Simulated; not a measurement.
# NaWF3: from a guess to a relaxed structure, part 2 of 3

The task: take a trial cell of NaWF3 to zero force and stress.

DFT PBE, scalar-relativistic, plane waves, PAW. The steps go on from the part before.

### Step 3. A loose first relaxation

Edit input.yaml of step 2 so:

```diff
@@ -24 +24,9 @@
   eigenvalues: true
+  populations: true
+magnetization:
+  spin_polarized: true
+relax:
+  adjacent_minimum: "off"
+  f_tol: 0.04
+  max_steps: 70
+  cell: { stress_tol: 0.4 }
```

On the command line:

```
$ dft run input.yaml --threads 1 --pin off --max-ram 2048MiB --backend cpu --events-out ev --progress --plain --runs-dir out
```

Standard output:

```text
Warning: RAYON_NUM_THREADS=1 ignored (pool sized by the plan → 1); use --threads N
band count auto-derived: 29 (N_el = 44.0; filled up to band 22; 27 by the electrons, moments and atoms)
Engine: dft, aarch64-unknown-linux-gnu
Pseudopotentials: kind: paw
Pseudopotential: Na, paw, valence charge 9, recommended cutoff 420 eV (normal), Na.paw
Pseudopotential: W, paw, valence charge 14, recommended cutoff 420 eV (normal), W.paw
Pseudopotential: F, paw, valence charge 7, recommended cutoff 420 eV (normal), F.paw
Functional definition: PBE
  parameter kappa = 0.804
  parameter beta = 0.06672455060314922
  exchange = pbe_x(kappa = kappa, mu = beta*pi^2/3)
  correlation = pbe_c(beta = beta)
Crystal: 5 atoms, lattice volume = 74.182 Å³
Basis set: ecut = 420 eV, 1419 PW (Γ), exchange–correlation on 60×60×60 points (8 copies of the dense FFT grid, shifted against one another)
Bands: 29, of which v1, the nominal top of the filled ones, is band 22 counted from 1 (21 counted from 0)
Symmetry: 48 space group operations
Space group: Pm-3m (ITA 221), of the structure as read, at distance tolerance 4.2e-5 Å
k-points: 10 of 64
Non-local potential: Na, projectors of the file, l = 0: 3, l = 1: 2, l = 2: 1
Non-local potential: W, projectors of the file, l = 0: 3, l = 1: 2, l = 2: 2, l = 3: 1
Non-local potential: F, projectors of the file, l = 0: 2, l = 1: 2, l = 2: 1
PAW form: soft (Blöchl's): semilocal exchange-correlation on the pseudo side does not see the compensation charge
PAW one-centre angular grid: Na, 110 points (default); XC on 64 Gauss nodes
PAW one-centre angular grid: W, 590 points (default); XC on 64 Gauss nodes
PAW one-centre angular grid: F, 110 points (default); XC on 64 Gauss nodes
Initial density: superposition of atomic densities (chi_scale 0.1, normalization cell, long waves kept (reshape's long-wave potential 0.01 eV rms))
Initial wavefunctions: pseudopotential atomic-orbital guess
Functional: x = pbe(κ = 0.804, μ = 0.2195149727645171), c = pbe(β = 0.06672455060314922)
SCF iter   1: F=—  HF=-14293.663425 eV  |F-HF|=—  |Δ(HF+E_count)|=         —  Δρ=7.61e-2 (↑7.61e-2 ↓7.61e-2)  dr2=1.45e1  dr2_m=0.00e0  M=0.000 μB ∫|m|=0.000 μB  β_m=0.30  ethr=3.10e-3  ⟨swp⟩=5.5  Hψ=1268  notcnv=0
preconditioner: auto → Kerker (q_TF=auto, 2.501 Å⁻¹)  [metal: Δε(μ)=0.059 eV  Ē_g=10.041 eV  σ=0.100 eV  W_gap=0.32  n_scr=18 (ndim 8)  ℏωp=22.8 eV  f_vac=0.000  D(μ)=9.19/eV (n_scr^D=146)]
spin=Collinear: Kerker preconditioning applied to the charge; magnetization (m = ρ↑ − ρ↓) channel mixes plain (no charge-response kernel on spin).
SCF iter   2: F=—  HF=-14291.070071 eV  |F-HF|=—  |Δ(HF+E_count)|=    2.59e0  Δρ=2.82e-2 (↑2.82e-2 ↓2.82e-2)  dr2=2.56e0  dr2_m=0.00e0  M=0.000 μB ∫|m|=0.000 μB  β_m=0.35  ethr=3.10e-3  ⟨swp⟩=2.2  Hψ=617  notcnv=0  defer=4
SCF iter   3: F=—  HF=-14290.467971 eV  |F-HF|=—  |Δ(HF+E_count)|=   6.02e-1  Δρ=1.80e-2 (↑1.80e-2 ↓1.80e-2)  dr2=1.44e0  dr2_m=0.00e0  M=0.000 μB ∫|m|=0.000 μB  β_m=0.67  ethr=3.10e-3  ⟨swp⟩=2.0  Hψ=595  notcnv=0
SCF iter   4: F=—  HF=-14289.050632 eV  |F-HF|=—  |Δ(HF+E_count)|=    1.42e0  Δρ=6.70e-2 (↑6.70e-2 ↓6.43e-2)  dr2=3.48e-1  dr2_m=2.86e0  M=4.000 μB ∫|m|=4.000 μB  ethr=3.10e-3  ⟨swp⟩=2.0  Hψ=507  notcnv=0
Mixer restart at iter 4: flushing history
SCF iter   5: F=—  HF=-14291.509018 eV  |F-HF|=—  |Δ(HF+E_count)|=         —  Δρ=1.44e-2 (↑1.23e-2 ↓1.44e-2)  dr2=4.09e-1  dr2_m=3.61e-2  M=4.000 μB ∫|m|=4.017 μB  β_m=0.67  ethr=7.90e-4  ⟨swp⟩=4.0  Hψ=1582  notcnv=0  defer=26
SCF iter   6: F=—  HF=-14291.463313 eV  |F-HF|=—  |Δ(HF+E_count)|=   4.57e-2  Δρ=7.51e-3 (↑7.51e-3 ↓6.01e-3)  dr2=1.56e-1  dr2_m=8.53e-3  M=4.000 μB ∫|m|=4.025 μB  β_m=0.84  ethr=7.90e-4  ⟨swp⟩=2.4  Hψ=941  notcnv=0  defer=26
SCF iter   7: F=—  HF=-14291.453883 eV  |F-HF|=—  |Δ(HF+E_count)|=   9.43e-3  Δρ=6.33e-3 (↑5.93e-3 ↓6.33e-3)  dr2=1.16e-1  dr2_m=5.01e-4  M=4.000 μB ∫|m|=4.029 μB  β_m=0.74  ethr=3.54e-4  ⟨swp⟩=2.0  Hψ=908  notcnv=0  defer=26
SCF iter   8: F=—  HF=-14291.431413 eV  |F-HF|=—  |Δ(HF+E_count)|=   2.25e-2  Δρ=2.12e-3 (↑2.12e-3 ↓1.48e-3)  dr2=1.49e-2  dr2_m=2.28e-4  M=4.000 μB ∫|m|=4.045 μB  β_m=0.87  ethr=2.64e-4  ⟨swp⟩=2.0  Hψ=901  notcnv=0  defer=26
SCF iter   9: F=—  HF=-14291.427767 eV  |F-HF|=—  |Δ(HF+E_count)|=   3.65e-3  Δρ=4.81e-4 (↑4.81e-4 ↓4.13e-4)  dr2=4.18e-4  dr2_m=4.43e-5  M=4.000 μB ∫|m|=4.053 μB  β_m=0.93  ethr=3.40e-5  ⟨swp⟩=2.2  Hψ=941  notcnv=0  defer=26
SCF iter  10: F=—  HF=-14291.427947 eV  |F-HF|=—  |Δ(HF+E_count)|=   1.80e-4  Δρ=1.12e-4 (↑8.86e-5 ↓1.12e-4)  dr2=1.56e-5  dr2_m=1.45e-6  M=4.000 μB ∫|m|=4.052 μB  β_m=0.95  ethr=9.50e-7  ⟨swp⟩=2.6  Hψ=1025  notcnv=0  defer=26
SCF iter  11: F=—  HF=-14291.428011 eV  |F-HF|=—  |Δ(HF+E_count)|=   6.39e-5  Δρ=3.93e-5 (↑3.93e-5 ↓3.46e-5)  dr2=2.23e-6  dr2_m=2.12e-7  M=4.000 μB ∫|m|=4.052 μB  β_m=0.94  ethr=3.55e-8  ⟨swp⟩=2.0  Hψ=949  notcnv=0  defer=26
SCF iter  12: F=—  HF=-14291.428013 eV  |F-HF|=—  |Δ(HF+E_count)|=   1.92e-6  Δρ=1.43e-5 (↑1.43e-5 ↓8.64e-6)  dr2=3.38e-7  dr2_m=1.35e-8  M=4.000 μB ∫|m|=4.052 μB  β_m=0.97  ethr=5.06e-9  ⟨swp⟩=2.0  Hψ=948  notcnv=0  defer=26
iter 13 did not close the SCF: its close was put off until two iterations running show no level that it waits for move by more than its bar (scf_convergence_deferred on its scf_iter line)
SCF iter  13: F=-14291.428014 eV  HF=-14291.428014 eV  |F-HF|=2.80e-8  |Δ(HF+E_count)|=   3.33e-7  Δρ=4.26e-6 (↑4.26e-6 ↓2.67e-6)  dr2=1.05e-8  dr2_m=3.71e-9  M=4.000 μB ∫|m|=4.052 μB  β_m=0.98  ethr=2.27e-10  ⟨swp⟩=7.0  Hψ=2378  notcnv=0
iter 14 did not close the SCF: its close was put off until two iterations running show no level that it waits for move by more than its bar (scf_convergence_deferred on its scf_iter line)
SCF iter  14: F=-14291.428014 eV  HF=-14291.428014 eV  |F-HF|=6.29e-10  |Δ(HF+E_count)|=   3.28e-8  Δρ=5.35e-7 (↑5.35e-7 ↓2.90e-7)  dr2=3.04e-10  dr2_m=4.90e-11  M=4.000 μB ∫|m|=4.052 μB  β_m=0.99  ethr=2.38e-11  ⟨swp⟩=1.8  Hψ=1738  notcnv=0
SCF iter  15: F=-14291.428014 eV  HF=-14291.428014 eV  |F-HF|=2.73e-11  |Δ(HF+E_count)|=  8.02e-10  Δρ=7.85e-8 (↑7.85e-8 ↓6.39e-8)  dr2=6.75e-12  dr2_m=8.78e-13  M=4.000 μB ∫|m|=4.052 μB  ethr=1.00e-12  ⟨swp⟩=1.1  Hψ=1542  notcnv=0
SCF 1 converged in 15 iterations: F = -14291.428014 eV  dr2 = 6.75e-12
relax step   1: F+E_penalty+E_count = -14291.42801360 eV  Δ(F+E_penalty+E_count) = +0.000e0 eV  max|allowed force component| = 3.182e-29 eV/Å  Δτ_max = 0.0000 Å  P = -5.607 GPa  Ω = 74.182 Å³  (15 SCF iters, dr2 threshold 1.00e-7 eV, accepted)
Crystal: 5 atoms, lattice volume = 70.318 Å³
Basis set: ecut = 420 eV, 1357 PW (Γ), exchange–correlation on 60×60×60 points (8 copies of the dense FFT grid, shifted against one another)
Initial density: handed on by an earlier stage of this run
Initial wavefunctions: those handed on with the density
iter 1 solved again at ethr=5.25e-5 eV; its pass at ethr=3.10e-3 eV (dr2=2.31e-2 eV) is discarded
SCF iter   1: F=—  HF=-14291.542080 eV  |F-HF|=—  |Δ(HF+E_count)|=         —  Δρ=3.99e-3 (↑3.99e-3 ↓3.49e-3)  dr2=2.31e-2  dr2_m=4.76e-3  M=4.000 μB ∫|m|=4.023 μB  β_m=0.30  ethr=5.25e-5  ⟨swp⟩=1.0  Hψ=3010  notcnv=0
preconditioner: auto → Resta (q_TF=auto, 2.523 Å⁻¹)  ε∞=4.4  [insulator: Δε(μ)=0.109 eV  Ē_g=14.008 eV  σ=0.100 eV  W_gap=0.52  n_scr=18 (ndim 8)  ℏωp=25.8 eV  f_vac=0.000  D(μ)=5.96/eV (n_scr^D=80)  ε∞_Penn≈4.4]
spin=Collinear: Resta preconditioning applied to the charge; magnetization (m = ρ↑ − ρ↓) channel mixes plain (no charge-response kernel on spin).
SCF iter   2: F=—  HF=-14291.540854 eV  |F-HF|=—  |Δ(HF+E_count)|=   1.23e-3  Δρ=2.74e-3 (↑2.74e-3 ↓2.00e-3)  dr2=6.25e-3  dr2_m=2.32e-3  M=4.000 μB ∫|m|=4.024 μB  β_m=0.46  ethr=5.25e-5  ⟨swp⟩=1.1  Hψ=596  notcnv=0
SCF iter   3: F=—  HF=-14291.542438 eV  |F-HF|=—  |Δ(HF+E_count)|=   1.58e-3  Δρ=1.09e-3 (↑1.09e-3 ↓7.66e-4)  dr2=1.01e-3  dr2_m=3.51e-4  M=4.000 μB ∫|m|=4.027 μB  β_m=0.56  ethr=1.42e-5  ⟨swp⟩=2.4  Hψ=931  notcnv=0
SCF iter   4: F=—  HF=-14291.542847 eV  |F-HF|=—  |Δ(HF+E_count)|=   4.09e-4  Δρ=2.92e-4 (↑2.92e-4 ↓2.15e-4)  dr2=1.40e-4  dr2_m=1.71e-5  M=4.000 μB ∫|m|=4.029 μB  β_m=0.72  ethr=2.29e-6  ⟨swp⟩=2.6  Hψ=987  notcnv=0
SCF iter   5: F=—  HF=-14291.542842 eV  |F-HF|=—  |Δ(HF+E_count)|=   4.14e-6  Δρ=7.37e-5 (↑7.37e-5 ↓6.93e-5)  dr2=1.05e-5  dr2_m=1.68e-6  M=4.000 μB ∫|m|=4.030 μB  β_m=0.86  ethr=3.19e-7  ⟨swp⟩=2.5  Hψ=947  notcnv=0
SCF iter   6: F=—  HF=-14291.542843 eV  |F-HF|=—  |Δ(HF+E_count)|=   3.66e-7  Δρ=1.71e-5 (↑1.71e-5 ↓1.25e-5)  dr2=5.05e-7  dr2_m=3.11e-8  M=4.000 μB ∫|m|=4.030 μB  β_m=0.87  ethr=2.39e-8  ⟨swp⟩=2.2  Hψ=954  notcnv=0
SCF iter   7: F=-14291.542843 eV  HF=-14291.542843 eV  |F-HF|=2.42e-8  |Δ(HF+E_count)|=   2.28e-8  Δρ=6.79e-6 (↑6.79e-6 ↓3.29e-6)  dr2=3.23e-8  dr2_m=7.10e-9  M=4.000 μB ∫|m|=4.030 μB  ethr=1.14e-9  ⟨swp⟩=4.4  Hψ=1995  notcnv=0
SCF 2 converged in 7 iterations: F = -14291.542843 eV  dr2 = 3.23e-8
relax step   2: F+E_penalty+E_count = -14291.54284280 eV  Δ(F+E_penalty+E_count) = -1.148e-1 eV  max|allowed force component| = 2.112e-29 eV/Å  Δτ_max = 0.0000 Å  P = -2.695 GPa  Ω = 70.318 Å³  energy of the carried Pulay correction = +1.312e-2 eV  (7 SCF iters, dr2 threshold 5.00e-7 eV, accepted)
Crystal: 5 atoms, lattice volume = 67.085 Å³
iter 1 solved again at ethr=3.87e-5 eV; its pass at ethr=3.10e-3 eV (dr2=1.70e-2 eV) is discarded
SCF iter   1: F=—  HF=-14291.577615 eV  |F-HF|=—  |Δ(HF+E_count)|=         —  Δρ=3.59e-3 (↑3.59e-3 ↓3.09e-3)  dr2=1.71e-2  dr2_m=3.71e-3  M=3.999 μB ∫|m|=4.014 μB  β_m=0.30  ethr=3.87e-5  ⟨swp⟩=1.0  Hψ=3002  notcnv=0
preconditioner: auto → Kerker (q_TF=auto, 2.543 Å⁻¹)  [metal: Δε(μ)=0.116 eV  Ē_g=14.316 eV  σ=0.100 eV  W_gap=0.49  n_scr=18 (ndim 8)  ℏωp=26.4 eV  f_vac=0.000  D(μ)=5.42/eV (n_scr^D=80)]
spin=Collinear: Kerker preconditioning applied to the charge; magnetization (m = ρ↑ − ρ↓) channel mixes plain (no charge-response kernel on spin).
SCF iter   2: F=—  HF=-14291.577348 eV  |F-HF|=—  |Δ(HF+E_count)|=   2.67e-4  Δρ=2.56e-3 (↑2.56e-3 ↓1.89e-3)  dr2=6.75e-3  dr2_m=1.83e-3  M=3.999 μB ∫|m|=4.015 μB  β_m=0.54  ethr=3.87e-5  ⟨swp⟩=1.0  Hψ=580  notcnv=0
SCF iter   3: F=—  HF=-14291.578210 eV  |F-HF|=—  |Δ(HF+E_count)|=   8.62e-4  Δρ=7.63e-4 (↑7.63e-4 ↓5.26e-4)  dr2=8.17e-4  dr2_m=1.18e-4  M=4.000 μB ∫|m|=4.019 μB  β_m=0.62  ethr=1.53e-5  ⟨swp⟩=2.0  Hψ=935  notcnv=0
SCF iter   4: F=—  HF=-14291.578225 eV  |F-HF|=—  |Δ(HF+E_count)|=   1.47e-5  Δρ=2.62e-4 (↑2.62e-4 ↓2.45e-4)  dr2=1.43e-4  dr2_m=1.23e-5  M=4.000 μB ∫|m|=4.020 μB  β_m=0.81  ethr=1.86e-6  ⟨swp⟩=2.4  Hψ=819  notcnv=0
SCF iter   5: F=—  HF=-14291.578220 eV  |F-HF|=—  |Δ(HF+E_count)|=   4.81e-6  Δρ=7.48e-5 (↑7.48e-5 ↓6.89e-5)  dr2=1.97e-5  dr2_m=4.84e-7  M=4.000 μB ∫|m|=4.020 μB  β_m=0.89  ethr=3.25e-7  ⟨swp⟩=2.5  Hψ=941  notcnv=0
SCF iter   6: F=—  HF=-14291.578217 eV  |F-HF|=—  |Δ(HF+E_count)|=   2.81e-6  Δρ=3.08e-5 (↑3.08e-5 ↓2.48e-5)  dr2=4.13e-6  dr2_m=6.81e-8  M=4.000 μB ∫|m|=4.020 μB  β_m=0.95  ethr=4.49e-8  ⟨swp⟩=2.4  Hψ=933  notcnv=0
SCF iter   7: F=-14291.578216 eV  HF=-14291.578216 eV  |F-HF|=5.26e-10  |Δ(HF+E_count)|=   1.26e-6  Δρ=1.22e-5 (↑1.22e-5 ↓8.52e-6)  dr2=3.37e-7  dr2_m=1.23e-8  M=4.000 μB ∫|m|=4.020 μB  ethr=1.14e-9  ⟨swp⟩=2.9  Hψ=2171  notcnv=0
SCF 3 converged in 7 iterations: F = -14291.578216 eV  dr2 = 3.37e-7
relax step   3: F+E_penalty+E_count = -14291.57821595 eV  Δ(F+E_penalty+E_count) = -3.537e-2 eV  max|allowed force component| = 1.357e-29 eV/Å  Δτ_max = 0.0000 Å  P = +0.463 GPa  Ω = 67.085 Å³  energy of the carried Pulay correction = +2.466e-2 eV  (7 SCF iters, dr2 threshold 5.00e-7 eV, accepted)
[... 10 lines left out ...]
relax step   4: F+E_penalty+E_count = -14291.57716863 eV  Δ(F+E_penalty+E_count) = +1.047e-3 eV  max|allowed force component| = 3.292e-29 eV/Å  Δτ_max = 0.0000 Å  P = -0.033 GPa  Ω = 67.540 Å³  energy of the carried Pulay correction = +2.300e-2 eV  (5 SCF iters, dr2 threshold 5.00e-7 eV, accepted)
[... 11 lines left out ...]
relax step   5: F+E_penalty+E_count = -14291.56454810 eV  Δ(F+E_penalty+E_count) = +1.262e-2 eV  max|allowed force component| = 4.291e-29 eV/Å  Δτ_max = 0.0000 Å  P = -0.469 GPa  Ω = 67.540 Å³  stress off target by 4.69e-1 GPa  SCF on the basis re-selected at this cell (its energy is not comparable with the rows above)  (6 SCF iters)
[... 11 lines left out ...]
relax step   6: F+E_penalty+E_count = -14291.56668754 eV  Δ(F+E_penalty+E_count) = -2.139e-3 eV  max|allowed force component| = 2.819e-29 eV/Å  Δτ_max = 0.0000 Å  P = +0.013 GPa  Ω = 67.108 Å³  energy of the carried Pulay correction = +1.519e-3 eV  (5 SCF iters, dr2 threshold 5.00e-7 eV, accepted)
iter 1 solved again at ethr=2.47e-9 eV; its pass at ethr=3.10e-3 eV (dr2=1.09e-6 eV) is discarded
SCF iter   1: F=—  HF=-14291.565110 eV  |F-HF|=—  |Δ(HF+E_count)|=         —  Δρ=3.85e-5 (↑3.85e-5 ↓3.70e-5)  dr2=8.65e-7  dr2_m=1.21e-8  M=4.000 μB ∫|m|=4.020 μB  β_m=0.30  ethr=2.47e-9  ⟨swp⟩=3.1  Hψ=4301  notcnv=0
preconditioner: auto → Kerker (q_TF=auto, 2.543 Å⁻¹)  [metal: Δε(μ)=0.035 eV  Ē_g=14.355 eV  σ=0.100 eV  W_gap=0.19  n_scr=18 (ndim 8)  ℏωp=26.4 eV  f_vac=0.000  D(μ)=5.30/eV (n_scr^D=56)]
spin=Collinear: Kerker preconditioning applied to the charge; magnetization (m = ρ↑ − ρ↓) channel mixes plain (no charge-response kernel on spin).
SCF iter   2: F=—  HF=-14291.565110 eV  |F-HF|=—  |Δ(HF+E_count)|=   1.35e-7  Δρ=2.40e-5 (↑2.40e-5 ↓2.38e-5)  dr2=4.45e-7  dr2_m=5.75e-9  M=4.000 μB ∫|m|=4.020 μB  β_m=0.51  ethr=1.97e-9  ⟨swp⟩=2.2  Hψ=871  notcnv=0
SCF iter   3: F=—  HF=-14291.565111 eV  |F-HF|=—  |Δ(HF+E_count)|=   2.28e-7  Δρ=8.39e-6 (↑8.39e-6 ↓8.20e-6)  dr2=1.43e-7  dr2_m=1.15e-9  M=4.000 μB ∫|m|=4.020 μB  β_m=0.69  ethr=1.01e-9  ⟨swp⟩=2.4  Hψ=904  notcnv=0
SCF iter   4: F=—  HF=-14291.565111 eV  |F-HF|=—  |Δ(HF+E_count)|=   1.39e-8  Δρ=2.43e-6 (↑2.43e-6 ↓2.35e-6)  dr2=2.70e-8  dr2_m=1.10e-10  M=4.000 μB ∫|m|=4.020 μB  β_m=0.84  ethr=3.24e-10  ⟨swp⟩=2.4  Hψ=896  notcnv=0
SCF iter   5: F=-14291.565111 eV  HF=-14291.565111 eV  |F-HF|=9.75e-10  |Δ(HF+E_count)|=   6.78e-9  Δρ=7.98e-7 (↑7.98e-7 ↓7.24e-7)  dr2=1.70e-9  dr2_m=2.84e-11  M=4.000 μB ∫|m|=4.020 μB  ethr=7.27e-12  ⟨swp⟩=2.0  Hψ=2130  notcnv=0
SCF 7 converged in 5 iterations: F = -14291.565111 eV  dr2 = 1.70e-9
relax step   7: F+E_penalty+E_count = -14291.56511073 eV  Δ(F+E_penalty+E_count) = +1.577e-3 eV  max|allowed force component| = 1.094e-28 eV/Å  Δτ_max = 0.0000 Å  P = -0.019 GPa  Ω = 67.108 Å³  stress off target by 1.87e-2 GPa  SCF on the basis re-selected at this cell (its energy is not comparable with the rows above)  (5 SCF iters)
basis re-selected at this cell: Δ(F+E_penalty+E_count) = +1.577e-3 eV, ΔP = -0.032 GPa vs the last step (what re-selecting the basis moved, of the pressure what is left beyond the Pulay correction that the steps carried, after the strain that the cell walked since its last selection, with what the two solves' SCF thresholds leave and, on support functions, any second-order correction that the steps lacked; it is no measure of the basis error at this ecutwfc). This SCF's stress stands 1.87e-2 GPa from its target on what of the cell is left free (relax.cell.stress_tol is 4.00e-1 GPa) and its largest allowed force component is 1.09e-28 eV/Å (relax.f_tol is 4.00e-2 eV/Å): within both
SCF converged after 5 iterations
Magnetization: 3.9999 μB (24.0000 up, 20.0000 down)
Absolute magnetization: 4.0205 μB (∫|ρ↑−ρ↓|, with the PAW one-centre terms)
Spin contamination: 0.0297 ħ² per cell (⟨S²⟩ above its minimum at these occupations)
Per-site moments (μB) at R_I (Å): [(0.000236144161837454, 0.8381445838223683), (3.0506249520296485, 1.1853154376711468), (0.013323067330049405, 0.8381445838223683), (0.013323067330049372, 0.8381445838223683), (0.013323067330049317, 0.8381445838223683)]
Free energy (F): -14291.565111 eV
Harris-Foulkes:  -14291.565111 eV  (|F-HF|=9.75e-10)
Internal energy: -14291.538609 eV  (E = F + TS)
E sigma→0 (E₀):  -14291.551860 eV
Entropy (-TS):   -0.026502 eV (-5.300 meV/atom)
Fermi energy:    7.330549 eV
--- Per-component energies (eV) ---
  E_band       = -482.429644
  E_kinetic    = 1187.053254
  E_local      = -3717.801497  (includes V_loc(G=0)·N_el)
  E_nonlocal   = 342.557907
  E_hartree    = 1329.711248
  E_xc         = -540.945628
  E_vxc        = -589.948062  (∫ρ·V_xc dr)
  E_paw        = -9428.130748  (= ΣΔE_a)
  E_vpaw       = -363.718881  (= ΣTr[D̂ρ^β])
  E_aug_tail   = 0.006179  (compensation charges beyond the density's cutoff)
  E_ewald      = -3463.989324
  E_smearing   = -0.026502  (= −TS)
  E_closure    = 0.000000  (closes the sum)
  Σ components = -14291.565111   (vs F -14291.565111, Δ=0.00e0)
--- Forces (eV/Å), atoms counted from 1 ---
  atom   1  Na    -0.00000000     0.00000000     0.00000000
  atom   2  W     -0.00000000     0.00000000     0.00000000
  atom   3  F     -0.00000000     0.00000000     0.00000000
  atom   4  F      0.00000000     0.00000000    -0.00000000
  atom   5  F      0.00000000     0.00000000     0.00000000
  max |Σ_I F_I| component: 1.68e-28 eV/Å
--- Stress (GPa, compression-positive) ---
       -0.018744      -0.000000       0.000000
       -0.000000      -0.018744       0.000000
        0.000000       0.000000      -0.018744
  P = ⅓ Tr σ = -0.0187 GPa (-0.187 kbar)
--- Band table (eV; the first three rows and the last of 20) ---
  k-point 0 ↑: bands = ["-67.6228", "-40.9662", "-32.0689", "-32.0689", "-32.0689", "-15.3742", "-14.8401", "-14.8401", "-12.9968", "-12.9968", "-12.9968", "2.6328", "2.6328", "2.6328", "3.6869", "3.6869", "3.6869", "4.3667", "4.3667", "4.3667", "5.6812", "5.8922", "5.8922", "6.8543", "6.8543", "6.8543", "17.2562", "17.2562", "17.2562"]
  k-point 1 ↑: bands = ["-67.6227", "-40.9657", "-32.0739", "-32.0685", "-32.0685", "-15.3849", "-15.0460", "-14.8344", "-12.9953", "-12.9953", "-12.6883", "2.3131", "2.6409", "2.6409", "3.2279", "3.4771", "3.4771", "3.7454", "4.2822", "4.2822", "6.2456", "6.4893", "6.8800", "7.0995", "7.2792", "7.2792", "14.3030", "16.9473", "16.9473"]
  k-point 2 ↑: bands = ["-67.6227", "-40.9652", "-32.0789", "-32.0681", "-32.0681", "-15.4310", "-15.1689", "-14.8286", "-12.9938", "-12.9938", "-12.4258", "2.0505", "2.6286", "2.6286", "2.8944", "3.3351", "3.3351", "3.3768", "4.1933", "4.1933", "6.6149", "6.9060", "6.9649", "7.6722", "7.6722", "9.0265", "11.4453", "16.6428", "16.6428"]
  k-point 9 ↓: bands = ["-66.0905", "-40.9629", "-30.0006", "-30.0006", "-30.0006", "-15.3871", "-15.3871", "-15.3871", "-12.4182", "-12.4182", "-12.4182", "2.2607", "2.2608", "2.2608", "2.2608", "4.1319", "4.1319", "4.2896", "4.2896", "4.2896", "9.0359", "9.0359", "9.0359", "10.0806", "10.0806", "10.7075", "15.9300", "15.9300", "15.9300"]
--- Relaxed structure (5 steps of the walk, 5 accepted, 2 SCFs on fresh bases) ---
  F+E_penalty+E_count = -14291.56511073 eV   max|allowed force component| = 1.094e-28 eV/Å   (the final SCF, on the basis selected at the relaxed cell)
  cell:  # Å, volume = 67.1081 Å³
    - [4.063731315502393, 3.2098832406453932e-34, 1.4765462906968807e-33]
    - [1.925929944387236e-34, 4.063731315502393, -1.2839532962581572e-34]
    - [8.345696425678021e-34, -1.2839532962581572e-34, 4.063731315502393]
  atoms:
    - { symbol: Na, position: [0.5000000000000001, 0.5000000000000001, 0.5000000000000001] }
    - { symbol: W, position: [8.880732507111801e-36, 2.864752422003476e-36, -4.774587359397448e-38] }
    - { symbol: F, position: [-3.533194653255595e-36, 0.5000000000000001, 0.5000000000000001] }
    - { symbol: F, position: [0.5000000000000001, 0.5000000000000001, -4.774587367034249e-38] }
    - { symbol: F, position: [0.5000000000000001, -8.355527896082544e-37, 0.5000000000000001] }
--- Löwdin populations: 5 sites ---
  site symbol       q [e]    m [muB]
     0     Na      8.2932     0.0281
     1      W     12.7066     3.8920
     2      F      7.6173     0.0159
     3      F      7.6173     0.0159
     4      F      7.6173     0.0159
  spilling = 0.003372 (of n_electrons = 44.000000)
```

Wall time 17 s (1 thread of Arm Neoverse V2, shared host); peak memory 0.33 GiB.

Relaxation path:

```
step  energy from step 1 (eV/cell)  largest force component (eV/Å)  pressure (GPa)  volume (Å³)
   1                        0.0000                          0.0000           -5.61        74.18
   2                       -0.1148                          0.0000           -2.70        70.32
   3                       -0.1502                          0.0000            0.46        67.08
   4                       -0.1492                          0.0000           -0.03        67.54
   5                       -0.1365                          0.0000           -0.47        67.54
   6                       -0.1387                          0.0000            0.01        67.11
   7                       -0.1371                          0.0000           -0.02        67.11
```

Step 1 is the start. Steps 5, 7 each repeat the geometry before them on a plane-wave basis chosen anew, so the energy can jump there without any move. The walk judges its steps with a correction for the finite basis (Pulay term) that this column leaves out, so accepted steps can climb here and lower ones be refused.

|  | before | after | change |
| --- | --- | --- | --- |
| a (Å) | 4.202 | 4.064 | -3.3 % |
| b (Å) | 4.202 | 4.064 | -3.3 % |
| c (Å) | 4.202 | 4.064 | -3.3 % |
| volume (Å³/atom) | 14.84 | 13.42 | -9.5 % |
| shortest distance (Å) | 2.101 | 2.032 | -3.3 % |
| space group (0.01 Å) | Pm-3m | Pm-3m | same |

Forces and stress were held to the start's 48 operations: a distortion of lower symmetry was not tested.

Per atom:

| atom | moment in the atom's sphere (μB) | Löwdin electrons |
| --- | --- | --- |
| Na1 | 0.00 | 8.29 |
| W2 | 3.05 | 12.71 |
| F3 | 0.01 | 7.62 |
| F4 | 0.01 | 7.62 |
| F5 | 0.01 | 7.62 |

(Part 2 of 3 ends here.)
